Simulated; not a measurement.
**MnSe under changes of volume**

One of the cells (20.443 Å³/atom); the others are scaled copies at fixed shape and fractional positions:

```
CELL_PARAMETERS angstrom
0.00000 2.73429 2.73429
2.73429 0.00000 2.73429
2.73429 2.73429 0.00000
ATOMIC_POSITIONS crystal
Se 0.50000 0.50000 0.50000
Mn 0.00000 0.00000 0.00000
```

The cell is a database's computed one.

* Program: an electronic-structure code
* Functional: PBE
* Potentials or basis: built-in PAW
* Cutoff: 420 eV (not typed: the program's choice for these potentials)
* k mesh: 8 × 8 × 8
* Occupations: fermi-dirac, width 0.05 eV
* Spin: collinear spin, ferromagnetic start
* Starting moments: [0.0, 4.0] μB

| volume (Å³/atom) | energy over the lowest point (meV/atom) | pressure (GPa) | moment (μB per cell) |
| --- | --- | --- | --- |
| 19.216 | ? | ? | ? |
| 19.625 | 0.00 | -0.1 | 4.67 |
| 20.034 | 2.00 | -1.4 | 4.68 |
| 20.443 | 7.33 | -2.5 | 4.71 |
| 20.851 | 15.08 | -3.4 | 4.75 |
| 21.260 | 24.76 | -4.1 | 4.79 |
| 21.669 | 36.04 | -4.7 | 4.83 |

Problem. What does the run at 19.216 Å³/atom give?

Solution. Energy over the lowest point 1.91 meV/atom; pressure 1.4 GPa; moment 4.65 μB per cell.

Worked out: A Birch-Murnaghan fit of order 3 (a polynomial in V^(-2/3)) to the other rows has its minimum at 19.60 Å³/atom, just outside them, with B0 = V·E''(V) = 75 GPa (rough, since the energies scatter). It gives 1.91 meV/atom at 19.216 Å³/atom, against the run's 1.91, and -dE/dV = 1.6 GPa, against 1.4. A parabola through the other rows of the moment, of slope 0.0237 μB per Å³/atom there, extrapolates to 4.65 μB, against the run's 4.65.

Energies are extrapolated to zero smearing.

Caveats: a cell with one magnetic atom can't hold antiferromagnetic order, which such compounds often take.

Run times: 7 timed runs behind this (PBE single point; inputs of 2 atoms) took 1.8 to 2.3 s of wall time each (median 2 s), on 2 threads of AMD EPYC 7B13 (Zen 3). Launch command: `dft run input.yaml --threads 2 --pin off --max-ram 5120MiB --backend cpu --events-out ev --progress --plain --runs-dir out`. The hosts were shared, and the program was a development build.
